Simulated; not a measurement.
# Na on Al (Aluminum) (100), part 4 of 4

The task, for Al (Aluminum): prepare the clean (100) slab, then compare the adsorption sites of Na.

DFT PBE+D3(BJ), scalar-relativistic, plane waves, PAW. The steps go on from the part before.

### 6 Na put at a hollow over Al site

File input.yaml:

```yaml
crystal:
  lattice:
    - [3.9827327097, 0.0, 0.0]
    - [0.0, 3.9827327097, 0.0]
    - [0.0, 0.0, 24.9740990645]
  atoms:
    - { symbol: Al, position: [0.0, 0.5, 0.3403526181] }
    - { symbol: Al, position: [0.5, 0.0, 0.3403526181] }
    - { symbol: Al, position: [0.5, 0.5, 0.420089883] }
    - { symbol: Al, position: [0.0, 0.0, 0.420089883] }
    - { symbol: Al, position: [0.0, 0.5, 0.5026554454] }
    - { symbol: Al, position: [0.5, 0.0, 0.5026554454] }
    - { symbol: Al, position: [0.5, 0.5, 0.5847148879] }
    - { symbol: Al, position: [0.0, 0.0, 0.5847148879] }
    - { symbol: Na, position: [0.0, 0.5, 0.6680011756] }
basis:
  ecutwfc: 420
kpoints:
  mp_grid: { grid: [7, 7, 1] }
hamiltonian:
  xc: pbe
  dispersion: d3bj
scf:
  occupations: { method: gaussian, width: 0.1 }
output:
  forces: true
  eigenvalues: true
  write_density: true
  write_potential: true
  elf: true
  volumetric_format: npy
relax:
  adjacent_minimum: "off"
  f_tol: 0.03
  max_steps: 70
  constraints: [{ sites: [0, 1, 2, 3] }]
efield:
  axis: 3
  dipole_correction: true
```

Run with:

```sh
$ dft run input.yaml --threads 1 --pin off --max-ram 2560MiB --backend cpu --events-out ev --progress --plain --runs-dir out
```

What it wrote:

```text
Warning: RAYON_NUM_THREADS=1 ignored (pool sized by the plan → 1); use --threads N
[... 9 set-up lines as earlier in the session ...]
Crystal: 9 atoms, lattice volume = 396.143 Å³
Basis set: ecut = 420 eV, 7747 PW (Γ), exchange–correlation on 54×54×360 points (8 copies of the dense FFT grid, shifted against one another)
Bands: 26, of which v1, the nominal top of the filled ones, is band 17 counted from 1 (16 counted from 0)
[... 2 set-up lines as earlier in the session ...]
k-points: 10 of 49
[... 8 set-up lines as earlier in the session ...]
SCF iter   1: F=—  HF=-5786.871116 eV  |F-HF|=—  |Δ(HF+E_count)|=         —  Δρ=1.28e-3  dr2=1.72e-1  ethr=1.77e-3  p=0.189 e·Å  D=8.61e-2 V/Å  ΔV_dip=-2.15 eV  dr2_dipole=9.07e-2  V_vac-E_F(+/−)=2.04/4.19 eV  ⟨swp⟩=10.9  Hψ=1717  notcnv=0
efield: sawtooth ramp at fractional position 0.9542 (placed from the atoms, in the widest stretch of the axis that holds none; the zero of the levels goes with the place), width 0.1000; the density the first Hamiltonian is built on has a dipole p = 0.189 e·Å; the dipole correction subtracts the counter field D = 8.61e-2 V/Å, which shifts the + side's vacuum level by -2.15 eV against the − side's; the planar-averaged density in the ramp window peaks in size at 3.2e-5 e/Å³
preconditioner: auto → LDOS  [insulator: Δε(μ)=0.116 eV  Ē_g=6.135 eV  σ=0.100 eV  W_gap=0.59  n_scr=42 (ndim 8)  ℏωp=9.3 eV  f_vac=0.499  D(μ)=4.68/eV (n_scr^D=10)  ε∞_Penn≈3.3  β→1.0]
SCF iter   2: F=—  HF=-5786.861938 eV  |F-HF|=—  |Δ(HF+E_count)|=   9.18e-3  Δρ=7.14e-4  dr2=8.27e-2  ethr=5.21e-4  p=0.142 e·Å  D=6.47e-2 V/Å  ΔV_dip=-1.62 eV  dr2_dipole=5.36e-2  V_vac-E_F(+/−)=2.63/4.25 eV  ⟨swp⟩=2.0  Hψ=382  notcnv=0  defer=17
SCF iter   3: F=—  HF=-5786.858582 eV  |F-HF|=—  |Δ(HF+E_count)|=   3.36e-3  Δρ=1.64e-4  dr2=1.08e-3  ethr=2.51e-4  p=0.155 e·Å  D=7.09e-2 V/Å  ΔV_dip=-1.77 eV  dr2_dipole=8.64e-5  V_vac-E_F(+/−)=2.50/4.27 eV  ⟨swp⟩=1.8  Hψ=257  notcnv=0  defer=17
SCF iter   4: F=—  HF=-5786.858584 eV  |F-HF|=—  |Δ(HF+E_count)|=   2.29e-6  Δρ=4.94e-5  dr2=1.29e-4  ethr=3.27e-6  p=0.150 e·Å  D=6.86e-2 V/Å  ΔV_dip=-1.71 eV  dr2_dipole=2.48e-6  V_vac-E_F(+/−)=2.56/4.28 eV  ⟨swp⟩=2.1  Hψ=360  notcnv=0  defer=16
iter 5 did not close the SCF: its close was put off for the readings that it lacked (scf_convergence_deferred on its scf_iter line)
SCF iter   5: F=-5786.858570 eV  HF=-5786.858584 eV  |F-HF|=1.36e-5  |Δ(HF+E_count)|=   1.27e-7  Δρ=1.67e-5  dr2=1.73e-5  ethr=3.92e-7  p=0.149 e·Å  D=6.80e-2 V/Å  ΔV_dip=-1.70 eV  dr2_dipole=4.20e-6  V_vac-E_F(+/−)=2.58/4.27 eV  ⟨swp⟩=2.2  Hψ=279  notcnv=0  defer=16
SCF iter   6: F=-5786.858590 eV  HF=-5786.858589 eV  |F-HF|=4.25e-7  |Δ(HF+E_count)|=   5.36e-6  Δρ=6.90e-6  dr2=1.10e-6  ethr=5.25e-8  p=0.148 e·Å  D=6.77e-2 V/Å  ΔV_dip=-1.69 eV  dr2_dipole=1.86e-8  V_vac-E_F(+/−)=2.58/4.27 eV  ⟨swp⟩=20.6  Hψ=2584  notcnv=0
SCF 1 converged in 6 iterations: F = -5786.858590 eV  dr2 = 1.10e-6
relax step   1: F+E_penalty+E_count = -5786.85858974 eV  Δ(F+E_penalty+E_count) = +0.000e0 eV  max|allowed force component| = 9.934e-1 eV/Å  Δτ_max = 0.0000 Å  (6 SCF iters, dr2 threshold 2.25e-5 eV, accepted)
[... 2 set-up lines as earlier in the session ...]
iter 1 solved again at ethr=2.26e-4 eV; its pass at ethr=3.10e-3 eV (dr2=7.45e-2 eV) is discarded
SCF iter   1: F=—  HF=-5787.018506 eV  |F-HF|=—  |Δ(HF+E_count)|=         —  Δρ=1.46e-3  dr2=5.68e-2  ethr=2.26e-4  p=0.148 e·Å  D=6.77e-2 V/Å  ΔV_dip=-1.69 eV  dr2_dipole=5.09e-4  V_vac-E_F(+/−)=2.56/4.25 eV  ⟨swp⟩=1.0  Hψ=1099  notcnv=0  defer=15
efield: sawtooth ramp at fractional position 0.9542 (handed on by an earlier solve), width 0.1000; the density the first Hamiltonian is built on has a dipole p = 0.148 e·Å; the dipole correction subtracts the counter field D = 6.77e-2 V/Å, which shifts the + side's vacuum level by -1.69 eV against the − side's; the planar-averaged density in the ramp window peaks in size at 9.1e-6 e/Å³
preconditioner: auto → LDOS  [insulator: Δε(μ)=0.140 eV  Ē_g=6.146 eV  σ=0.100 eV  W_gap=0.68  n_scr=42 (ndim 8)  ℏωp=9.3 eV  f_vac=0.485  D(μ)=3.18/eV (n_scr^D=8)  ε∞_Penn≈3.3  β→1.0]
SCF iter   2: F=—  HF=-5787.015185 eV  |F-HF|=—  |Δ(HF+E_count)|=   3.32e-3  Δρ=9.26e-4  dr2=1.30e-1  ethr=1.72e-4  p=0.111 e·Å  D=5.06e-2 V/Å  ΔV_dip=-1.26 eV  dr2_dipole=8.44e-2  V_vac-E_F(+/−)=3.01/4.27 eV  ⟨swp⟩=2.4  Hψ=426  notcnv=0  defer=15
SCF iter   3: F=—  HF=-5787.008030 eV  |F-HF|=—  |Δ(HF+E_count)|=   7.15e-3  Δρ=3.13e-4  dr2=4.40e-3  ethr=1.72e-4  p=0.135 e·Å  D=6.18e-2 V/Å  ΔV_dip=-1.54 eV  dr2_dipole=7.65e-4  V_vac-E_F(+/−)=2.74/4.29 eV  ⟨swp⟩=1.2  Hψ=286  notcnv=0  defer=18
SCF iter   4: F=—  HF=-5787.007672 eV  |F-HF|=—  |Δ(HF+E_count)|=   3.58e-4  Δρ=1.58e-4  dr2=3.24e-4  ethr=1.33e-5  p=0.133 e·Å  D=6.09e-2 V/Å  ΔV_dip=-1.52 eV  dr2_dipole=1.69e-7  V_vac-E_F(+/−)=2.77/4.29 eV  ⟨swp⟩=2.1  Hψ=358  notcnv=0  defer=18
SCF iter   5: F=-5787.007579 eV  HF=-5787.007604 eV  |F-HF|=2.50e-5  |Δ(HF+E_count)|=   6.81e-5  Δρ=1.96e-5  dr2=1.75e-5  ethr=1.87e-7  p=0.133 e·Å  D=6.07e-2 V/Å  ΔV_dip=-1.52 eV  dr2_dipole=1.28e-5  V_vac-E_F(+/−)=2.78/4.29 eV  ⟨swp⟩=21.0  Hψ=2775  notcnv=0
WARN: efield: at this solve's end the planar-averaged density reaches 1.03e-5 e/Å³ inside the ramp window [0.9141, 0.0942] (bound 1e-5 e/Å³), and -2.71e-6 e/Å³ on another of its planes; the window's nearer edge stands 5.95 Å from this solve's nearest atom along the axis. Its work functions, free energy, forces, stress, dipole, levels and responses can be off, and this figure does not tell by how much. A short vacuum, a low `basis.ecutwfc` or `basis.ecutrho_ratio` and negative occupations (`scf.occupations.method`) can put density there. See the manual's quickstart, § The vacuum guard
SCF 2 converged in 5 iterations: F = -5787.007579 eV  dr2 = 1.75e-5
relax step   2: F+E_penalty+E_count = -5787.00757929 eV  Δ(F+E_penalty+E_count) = -1.490e-1 eV  max|allowed force component| = 3.644e-1 eV/Å  Δτ_max = 0.1928 Å  (5 SCF iters, dr2 threshold 6.17e-5 eV, accepted)
SCF iter   1: F=—  HF=-5787.036109 eV  |F-HF|=—  |Δ(HF+E_count)|=         —  Δρ=1.17e-3  dr2=4.59e-2  ethr=2.20e-3  p=0.133 e·Å  D=6.07e-2 V/Å  ΔV_dip=-1.52 eV  dr2_dipole=9.03e-3  V_vac-E_F(+/−)=2.74/4.26 eV  ⟨swp⟩=4.4  Hψ=805  notcnv=0  defer=8
efield: sawtooth ramp at fractional position 0.9620 (placed anew in the vacuum of the place that an earlier solve handed on: the zero of the levels moves with the ramp), width 0.1000; the density the first Hamiltonian is built on has a dipole p = 0.133 e·Å; the dipole correction subtracts the counter field D = 6.07e-2 V/Å, which shifts the + side's vacuum level by -1.52 eV against the − side's; the planar-averaged density in the ramp window peaks in size at 1.0e-5 e/Å³
preconditioner: auto → LDOS  [insulator: Δε(μ)=0.126 eV  Ē_g=6.101 eV  σ=0.100 eV  W_gap=0.62  n_scr=42 (ndim 8)  ℏωp=9.3 eV  f_vac=0.473  D(μ)=4.14/eV (n_scr^D=10)  ε∞_Penn≈3.3  β→1.0]
SCF iter   2: F=—  HF=-5787.035715 eV  |F-HF|=—  |Δ(HF+E_count)|=   3.94e-4  Δρ=3.63e-4  dr2=1.13e-2  ethr=1.39e-4  p=0.136 e·Å  D=6.19e-2 V/Å  ΔV_dip=-1.55 eV  dr2_dipole=6.09e-3  V_vac-E_F(+/−)=2.74/4.29 eV  ⟨swp⟩=1.5  Hψ=345  notcnv=0  defer=14
SCF iter   3: F=—  HF=-5787.035065 eV  |F-HF|=—  |Δ(HF+E_count)|=   6.50e-4  Δρ=1.26e-4  dr2=3.47e-4  ethr=3.44e-5  p=0.131 e·Å  D=5.97e-2 V/Å  ΔV_dip=-1.49 eV  dr2_dipole=2.71e-4  V_vac-E_F(+/−)=2.76/4.25 eV  ⟨swp⟩=1.8  Hψ=288  notcnv=0  defer=14
SCF iter   4: F=—  HF=-5787.034992 eV  |F-HF|=—  |Δ(HF+E_count)|=   7.30e-5  Δρ=4.43e-5  dr2=1.79e-4  ethr=1.05e-6  p=0.136 e·Å  D=6.19e-2 V/Å  ΔV_dip=-1.55 eV  dr2_dipole=1.39e-4  V_vac-E_F(+/−)=2.71/4.26 eV  ⟨swp⟩=2.0  Hψ=360  notcnv=0  defer=14
SCF iter   5: F=—  HF=-5787.034979 eV  |F-HF|=—  |Δ(HF+E_count)|=   1.25e-5  Δρ=2.67e-5  dr2=3.08e-5  ethr=5.42e-7  p=0.134 e·Å  D=6.14e-2 V/Å  ΔV_dip=-1.53 eV  dr2_dipole=2.05e-5  V_vac-E_F(+/−)=2.73/4.26 eV  ⟨swp⟩=1.0  Hψ=240  notcnv=0  defer=14
SCF iter   6: F=-5787.034975 eV  HF=-5787.034977 eV  |F-HF|=1.26e-6  |Δ(HF+E_count)|=   2.96e-6  Δρ=4.62e-6  dr2=1.04e-6  ethr=2.51e-8  p=0.134 e·Å  D=6.12e-2 V/Å  ΔV_dip=-1.53 eV  dr2_dipole=4.51e-7  V_vac-E_F(+/−)=2.73/4.26 eV  ⟨swp⟩=20.9  Hψ=2468  notcnv=0
WARN: efield: at this solve's end the planar-averaged density reaches 1.29e-5 e/Å³ inside the ramp window [0.9220, 0.1021] (bound 1e-5 e/Å³), and -3.07e-6 e/Å³ on another of its planes; by the running means of the window's planes the mean density over a ramp is at most 1.17e-5 e/Å³, which is held to the bound (the quickstart, § The vacuum guard, A window that rings); the window's nearer edge stands 5.95 Å from this solve's nearest atom along the axis. Its work functions, free energy, forces, stress, dipole, levels and responses can be off, and this figure does not tell by how much. A short vacuum, a low `basis.ecutwfc` or `basis.ecutrho_ratio` and negative occupations (`scf.occupations.method`) can put density there. See the manual's quickstart, § The vacuum guard
SCF 3 converged in 6 iterations: F = -5787.034975 eV  dr2 = 1.04e-6
relax step   3: F+E_penalty+E_count = -5787.03497526 eV  Δ(F+E_penalty+E_count) = -2.740e-2 eV  max|allowed force component| = 1.281e-1 eV/Å  Δτ_max = 0.2000 Å  (6 SCF iters, dr2 threshold 8.30e-6 eV, accepted)
[... 9 lines left out ...]
relax step   4: F+E_penalty+E_count = -5787.03988511 eV  Δ(F+E_penalty+E_count) = -4.910e-3 eV  max|allowed force component| = 1.182e-2 eV/Å  Δτ_max = 0.0384 Å  (5 SCF iters, dr2 threshold 2.03e-6 eV, accepted)
iter 1 solved again at ethr=7.92e-10 eV; its pass at ethr=3.10e-3 eV (dr2=2.61e-7 eV) is discarded
SCF iter   1: F=—  HF=-5787.039936 eV  |F-HF|=—  |Δ(HF+E_count)|=         —  Δρ=4.47e-6  dr2=2.63e-7  ethr=7.92e-10  p=0.134 e·Å  D=6.13e-2 V/Å  ΔV_dip=-1.53 eV  dr2_dipole=9.04e-8  V_vac-E_F(+/−)=2.74/4.27 eV  ⟨swp⟩=1.0  Hψ=760  notcnv=0
efield: sawtooth ramp at fractional position 0.9620 (handed on by an earlier solve), width 0.1000; the density the first Hamiltonian is built on has a dipole p = 0.134 e·Å; the dipole correction subtracts the counter field D = 6.13e-2 V/Å, which shifts the + side's vacuum level by -1.53 eV against the − side's; the planar-averaged density in the ramp window peaks in size at 1.3e-5 e/Å³
preconditioner: auto → LDOS  [insulator: Δε(μ)=0.128 eV  Ē_g=6.124 eV  σ=0.100 eV  W_gap=0.63  n_scr=42 (ndim 8)  ℏωp=9.3 eV  f_vac=0.474  D(μ)=3.46/eV (n_scr^D=8)  ε∞_Penn≈3.3  β→1.0]
SCF iter   2: F=-5787.039885 eV  HF=-5787.039885 eV  |F-HF|=3.43e-8  |Δ(HF+E_count)|=   5.03e-5  Δρ=1.51e-6  dr2=4.49e-8  ethr=3.03e-10  p=0.134 e·Å  D=6.14e-2 V/Å  ΔV_dip=-1.53 eV  dr2_dipole=1.37e-8  V_vac-E_F(+/−)=2.74/4.27 eV  ⟨swp⟩=9.4  Hψ=1803  notcnv=0
WARN: efield: at this solve's end the planar-averaged density reaches 1.32e-5 e/Å³ inside the ramp window [0.9220, 0.1021] (bound 1e-5 e/Å³); by the running means of the window's planes the mean density over a ramp is at most 1.17e-5 e/Å³, which is held to the bound (the quickstart, § The vacuum guard, A window that rings); the window's nearer edge stands 5.94 Å from this solve's nearest atom along the axis. Its work functions, free energy, forces, stress, dipole, levels and responses can be off, and this figure does not tell by how much. A short vacuum, a low `basis.ecutwfc` or `basis.ecutrho_ratio` and negative occupations (`scf.occupations.method`) can put density there. See the manual's quickstart, § The vacuum guard
SCF 5 converged in 2 iterations: F = -5787.039885 eV  dr2 = 4.49e-8
relax step   5: F+E_penalty+E_count = -5787.03988535 eV  Δ(F+E_penalty+E_count) = -2.411e-7 eV  max|allowed force component| = 1.185e-2 eV/Å  Δτ_max = 0.0000 Å  (2 SCF iters, accepted)
WARN: The input density's exchange-correlation potential varies sharply where the density is thin. Do not read a vacuum level from v_tot or v_xc, or from such a field of the output density. On a cell that repeats whose density bears no net charge and no dipole along the vacuum's axis use v_es (v_loc + v_h of the components); under efield.dipole_correction with no amplitude use v_es + v_field, which holds any external_charges[].barrier, or the levels of the report's work_function block, which leave it out; under a non-zero efield.amplitude the vacuum is tilted and has no level; on a cell that repeats and bears such a dipole with no correction it is tilted too, and efield.dipole_correction with no amplitude gives each side of its ramp a level where efield: is served; in a cell that repeats whose density bears a net charge (total_charge, or a fill off its count) it is curved and has none; of a slab under crystal.periodic whose density bears no net charge use v_es, which has a level on each side, short of where the two are joined; of another it falls or rises all the way out and has none; of a slab beside external_charges read slab_vacuum_level instead, which it has where they leave it neutral. The grid or the basis barely resolves most such structure, and the values can differ between equally converged runs; as a rule a tighter scf.convergence.dr2_threshold does not remove it. Where the density itself ripples (under the LDA too) a higher basis.ecutwfc lessens it. The files hold the spikes' plane waves up to the density's cutoff. Files: v_tot and the like, and their columns of v_z.tsv (output.write_potential); v_xc and the like, and their columns of v_comp_z.tsv (output.write_potential_components); where files of the output density stand in their place, no point of their own thin density is over the threshold below, and this is of outcome.potential() and, of a run that writes arrays (npy), the arrays of these names. Measured: with its Gaussian average of σ = 0.25 Å subtracted twice, the exchange-correlation potential is over 0.1 eV at 15 of the grid points where the equally averaged density (valence and model cores) is under 1e-3 e/Å³, and 0.346 eV at the most among them, at an averaged density of 5.0e-7 e/Å³. See output.write_potential in the manual, Limitations
SCF converged after 2 iterations
Free energy (F): -5787.039885 eV
Harris-Foulkes:  -5787.039885 eV  (|F-HF|=3.43e-8)
Internal energy: -5787.022593 eV  (E = F + TS)
E sigma→0 (E₀):  -5787.031239 eV
Entropy (-TS):   -0.017292 eV (-1.921 meV/atom)
Fermi energy:    0.850741 eV
Dipole field:    D = 0.061248 V/Å  (p = 0.134085 e·Å, saw-weighted, corrected)
Work function:   Φ+ = 2.7381 eV   Φ− = 4.2679 eV
Levels:          The Fermi level and band energies are counted from a zero that moves with the ramp; work functions are not
Vacuum region:   at the solve's end the planar-averaged density reaches 1.32e-5 e/Å³ inside the ramp window [0.9220, 0.1021] (bound 1e-5 e/Å³); by the running means of the window's planes the mean density over a ramp is at most 1.17e-5 e/Å³, which is held to the bound (the quickstart, § The vacuum guard, A window that rings)
--- Per-component energies (eV) ---
  E_band       = -331.135591
  E_kinetic    = 296.667755
  E_local      = -9508.536480  (includes V_loc(G=0)·N_el)
  E_nonlocal   = 199.566095
  E_hartree    = 4513.554990
  E_xc         = -352.673256
  E_vxc        = -276.101074  (∫ρ·V_xc dr)
  E_paw        = -4001.977887  (= ΣΔE_a)
  E_vpaw       = -69.322666  (= ΣTr[D̂ρ^β])
  E_aug_tail   = -0.000047  (compensation charges beyond the density's cutoff)
  E_efield     = 0.004106  (sawtooth field / dipole correction)
  E_vefield    = -0.524869  (∫n·V_field dr)
  E_ewald      = 3068.595972
  E_disp       = -2.223842  (pairwise vdW)
  E_smearing   = -0.017292  (= −TS)
  E_closure    = -0.000000  (closes the sum)
  Σ components = -5787.039885   (vs F -5787.039885, Δ=0.00e0)
--- Forces (eV/Å), atoms counted from 1 ---
  atom   1  Al    -0.00000000     0.00000000    -0.19279921
  atom   2  Al     0.00000000     0.00000000    -0.19554805
  atom   3  Al     0.00000000     0.00000000     0.20296321
  atom   4  Al     0.00000000     0.00000000     0.20296321
  atom   5  Al    -0.00000000     0.00000000     0.00042776
  atom   6  Al     0.00000000     0.00000000     0.00108599
  atom   7  Al     0.00000000     0.00000000    -0.00361022
  atom   8  Al     0.00000000     0.00000000    -0.00361022
  atom   9  Na     0.00000000     0.00000000    -0.01185465
  max |Σ_I F_I| component: 1.78e-5 eV/Å
--- Band table (eV; the first three rows and the last of 10) ---
  k-point 0: bands = ["-52.3104", "-24.2322", "-24.2246", "-24.2246", "-9.9863", "-8.7011", "-6.5392", "-3.9049", "-1.7518", "-1.6101", "-1.6101", "-0.4421", "-0.4421", "-0.1959", "-0.1702", "0.2502", "1.1475", "1.1572", "1.6100", "1.6100", "2.0398", "3.0447", "3.2783", "3.3374", "4.1414", "4.1414"]
  k-point 1: bands = ["-52.3104", "-24.2320", "-24.2264", "-24.2245", "-9.7966", "-8.5129", "-6.3529", "-3.7198", "-3.3512", "-2.1284", "-1.5717", "-1.4368", "-0.2689", "-0.0474", "0.0233", "0.4400", "1.2903", "1.7832", "1.9497", "2.2149", "2.4395", "3.0739", "3.5074", "3.5832", "4.3108", "4.3523"]
  k-point 2: bands = ["-52.3103", "-24.2315", "-24.2304", "-24.2242", "-9.2291", "-7.9499", "-5.7956", "-5.3255", "-4.0786", "-3.1655", "-1.9656", "-1.0336", "-0.9167", "0.2511", "0.4049", "0.7957", "1.0048", "1.8324", "2.3027", "2.6993", "2.7232", "2.7356", "3.8981", "3.9278", "4.0421", "4.5068"]
  k-point 9: bands = ["-52.3100", "-24.2328", "-24.2328", "-24.2302", "-6.6115", "-5.3551", "-5.3269", "-5.3186", "-4.0723", "-4.0655", "-4.0374", "-3.2279", "-2.8012", "-2.0010", "-1.9336", "-0.8809", "-0.4193", "0.5364", "0.7241", "1.2540", "2.2199", "2.8290", "2.8395", "3.5675", "4.0818", "4.8142"]
--- Relaxed structure (5 steps of the walk, 5 accepted, 0 SCFs on fresh bases) ---
  F+E_penalty+E_count = -5787.03988535 eV   max|allowed force component| = 1.185e-2 eV/Å
  atoms:
    - { symbol: Al, position: [0.0, 0.49999999999999994, 0.34035261809999995] }
    - { symbol: Al, position: [0.49999999999999994, 0.0, 0.34035261809999995] }
    - { symbol: Al, position: [0.49999999999999994, 0.49999999999999994, 0.420089883] }
    - { symbol: Al, position: [0.0, 0.0, 0.420089883] }
    - { symbol: Al, position: [1.9342798874718425e-34, 0.49999999999999994, 0.5032566444435317] }
    - { symbol: Al, position: [0.49999999999999994, 0.0, 0.5035100284434331] }
    - { symbol: Al, position: [0.49999999999999994, 0.49999999999999994, 0.5845535715301848] }
    - { symbol: Al, position: [1.9342798874718425e-34, 0.0, 0.5845535715301848] }
    - { symbol: Na, position: [-7.73711954988737e-34, 0.49999999999999994, 0.6839560325391706] }
```

Run time: 14 s. Hardware: 1 thread of AMD EPYC 9R05 (Zen 5), shared host; peak memory 0.52 GiB.

Relaxation path:

```csv
step,energy from step 1 (eV/cell),largest force component (eV/Å)
1,0.0000,0.9934
2,-0.1490,0.3644
3,-0.1764,0.1281
4,-0.1813,0.0118
5,-0.1813,0.0119
```

Step 1 is the start.

Read from this run: work function 2.74 eV (top face), 4.27 eV (bottom face); dipole along +c 0.134 e·Å per cell.

Density in a lattice plane of the grid's cell (edges 3.98 and 24.97 Å, at 0.500 of the third edge), which holds Al and Na.

Ten even steps from '0' (0.00 e/Å³) to '9' (9.00 e/Å³):
```
000000
000000
000000
000000
000000
900000
000000
000000
000000
000000
000000
000000
000000
000000
000000
000000
000000
000000
000000
000000
```
Columns run along the first of these edges and rows up along the second, over one cell in 6 and 20 even steps from the bottom left corner. Atoms in the plane (fractional): Al at (0.00, 0.34), Al at (0.50, 0.42), Al at (0.00, 0.50), Al at (0.50, 0.58), Na at (1.00, 0.68).

ELF in the same plane.

Ten even steps from ' ' (0.00) to '@' (0.78):
```
            
            
            
============
..::++**++::
**++  ==  ++
::  ++@@++  
::****..****
++**##==##**
--::++::++::
++**##--##**
==****  ****
----++::++--
@@@@++::++@@
--::      ::
            
            
            
            
            
```
Columns run along the first of these edges and rows up along the second, over one cell in 6 and 20 even steps from the bottom left corner. Atoms in the plane (fractional): Al at (0.00, 0.34), Al at (0.50, 0.42), Al at (0.00, 0.50), Al at (0.50, 0.58), Na at (1.00, 0.68).

Both are smooth fields of the valence electrons: close to the nuclei they are not physical.

Maxima of ELF outside the ion cores: 0.85 beside Al, off the lines to its neighbours, 1.2 Å from Al; 0.65 on the Al–Al line, 1.1 Å from Al.

### 7 Na: energies by site

E_ads = E(slab + Na) − E(slab) − E(free Na), negative where bound. The free Na was computed alone in a box, spin-polarised where it has unpaired electrons: -1485.334 eV. Places are fractions of a and b; there is one adsorbate per 15.9 Å². Heights count from the highest slab atom, and bonded means within 1.25 times the sum of covalent radii.

```csv
start,ends at,E_ads (eV),height (Å),shortest contact (Å),"Δφ, top (eV)",Δ dipole (e·Å)
"top (Al) at (0.50, 0.50)","(0.50, 0.50), 1 bonded",-1.42,2.58,Na–Al 2.89,-1.39,+0.127
"bridge (Al-Al) at (0.25, 0.75)","(0.25, 0.75), 2 bonded",-1.49,2.69,Na–Al 3.04,-1.42,+0.128
"hollow over Al at (0.00, 0.50)","(0.00, 0.50), 4 bonded",-1.62,2.48,Na–Al 3.18,-1.47,+0.132
```

### 8 Results

The summary covers parts 1 to 4.

| quantity | value |
| --- | --- |
| clean slab: work function | 4.21 eV (top face), 4.23 eV (bottom face) |
| Na: lowest end | E_ads -1.62 eV, from the hollow over Al start, 4 bonded, 2.48 Å high |

Na binds with 1.62 eV at best, a moderate chemical bond when counted from the free atom, not from the element's molecule or solid; the ends span 0.20 eV. It lowers the work function by 1.47 eV, as a dipole layer with its positive end outwards does. The slab runs have no spin polarisation, while the free adsorbate has its spin; a moment that survived on the surface would lower E_ads. A start on a symmetric site keeps its symmetry, so an end may be a saddle point and not a minimum. In some runs the vacuum holds more charge than the dipole correction wants, so vacuum levels can be off.
